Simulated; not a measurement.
Geometry optimisation, DFT PBE-D3(BJ), scalar-relativistic, plane waves, PAW.

Input:

```yaml
crystal:
  lattice:
    - [7.683438, 0.0, 0.0]
    - [0.0, 6.332933, 0.0]
    - [0.0, 0.0, 16.436035]
  atoms:
    - { symbol: Ga, position: [0.0, 0.5000545, 0.1283162] }
    - { symbol: Ga, position: [0.25, 5.45e-05, 0.0608419] }
    - { symbol: P, position: [0.0, 0.8739455, 0.1283162] }
    - { symbol: P, position: [0.25, 0.3739455, 0.0608419] }
    - { symbol: Ga, position: [0.25, 0.5000545, 0.3307388] }
    - { symbol: Ga, position: [0.5, 5.45e-05, 0.2632646] }
    - { symbol: P, position: [0.25, 0.8739455, 0.3307388] }
    - { symbol: P, position: [0.0, 0.3739455, 0.2632646] }
    - { symbol: Ga, position: [0.5, 0.5000545, 0.1283162] }
    - { symbol: Ga, position: [0.75, 5.45e-05, 0.0608419] }
    - { symbol: P, position: [0.5, 0.8739455, 0.1283162] }
    - { symbol: P, position: [0.75, 0.3739455, 0.0608419] }
    - { symbol: Ga, position: [0.75, 0.5000545, 0.3307388] }
    - { symbol: Ga, position: [1.0, 5.45e-05, 0.2632646] }
    - { symbol: P, position: [0.75, 0.8739455, 0.3307388] }
    - { symbol: P, position: [0.5, 0.3739455, 0.2632646] }
    - { symbol: O, position: [0.0023685, 0.0173371, 0.3794124] }
    - { symbol: H, position: [0.1242763, 0.0256153, 0.3915808] }
    - { symbol: H, position: [-0.0422184, 0.155243, 0.3915808] }
basis:
  ecutwfc: 420.0
kpoints:
  mp_grid: { grid: [2, 3, 1] }
hamiltonian:
  xc: pbe
  dispersion: d3bj
  pseudopotentials: { kind: paw, paw: { folder: soft_1 } }
scf:
  occupations: { method: fermi_dirac, width: 0.05 }
  lower_state_search: "off"
relax:
  f_tol: 0.03
  max_steps: 60
  adjacent_minimum: "off"
  constraints: [{ sites: [1, 3, 9, 11] }]
```

Launched with:

```bash
$ dft run input.yaml --threads 4 --pin off --max-ram 10240MiB --backend cpu --events-out ev --progress --plain --runs-dir out
```

**Question.** Where does it end, and by what steps?

**Answer.** It converged. Limits of this set-up: coarse k mesh, thin slab, slab without dipole correction, a typed lattice constant that wasn't relaxed here. After 35 steps the energy has fallen by 5.407 eV; O17 moved furthest, 2.92 Å. Parted: Ga14–O17 (1.91 → 4.18 Å). Joined: Ga5–O17 (3.69 → 2.19 Å).

```
step  energy less start (eV)  largest force component (eV/Å)  accepted
   0                  0.0000                           4.511       yes
   2                 -3.4156                           1.737       yes
   4                 -4.3008                           0.772       yes
   6                 -4.6770                           0.396       yes
   8                 -4.8032                           0.241       yes
  10                 -4.8232                           0.247        no
  12                 -4.8431                           0.121       yes
  14                 -4.8616                           0.336       yes
  16                 -4.8735                           0.354       yes
  18                 -4.9200                           0.173       yes
  20                 -4.9774                           0.219       yes
  22                 -4.9948                           1.651        no
  24                 -5.0583                           0.313       yes
  26                 -5.1833                           0.624       yes
  28                 -5.3445                           0.341       yes
  30                 -5.3972                           0.130       yes
  32                 -5.3970                           0.237        no
  34                 -5.4069                           0.031       yes
  35                 -5.4070                           0.005       yes
```

```xyz
19
Lattice="7.6834 0.0000 0.0000 0.0000 6.3329 0.0000 0.0000 0.0000 16.4360" Properties=species:S:1:pos:R:3
Ga 0.002 2.936 2.117
Ga 1.921 0.000 1.000
P 0.002 5.332 1.894
P 1.921 2.368 1.000
Ga 1.935 3.227 5.211
Ga 3.846 -0.213 4.220
P 1.925 5.525 5.471
P 0.018 2.189 4.370
Ga 3.839 2.935 2.117
Ga 5.763 0.000 1.000
P 3.840 5.330 1.894
P 5.763 2.368 1.000
Ga 5.766 3.309 4.924
Ga 7.689 -0.208 4.219
P 5.768 5.510 5.447
P 3.838 2.182 4.366
O 1.969 2.101 7.093
H 2.004 1.144 6.798
H 1.121 2.181 7.566
```

Whether the end is a true minimum wasn't checked by a vibrational analysis.

Time of the run: 4.1 min on 4 threads of AMD EPYC 7R43 64-Core Processor (Zen 3) (shared host), peak memory 1.5 GiB.
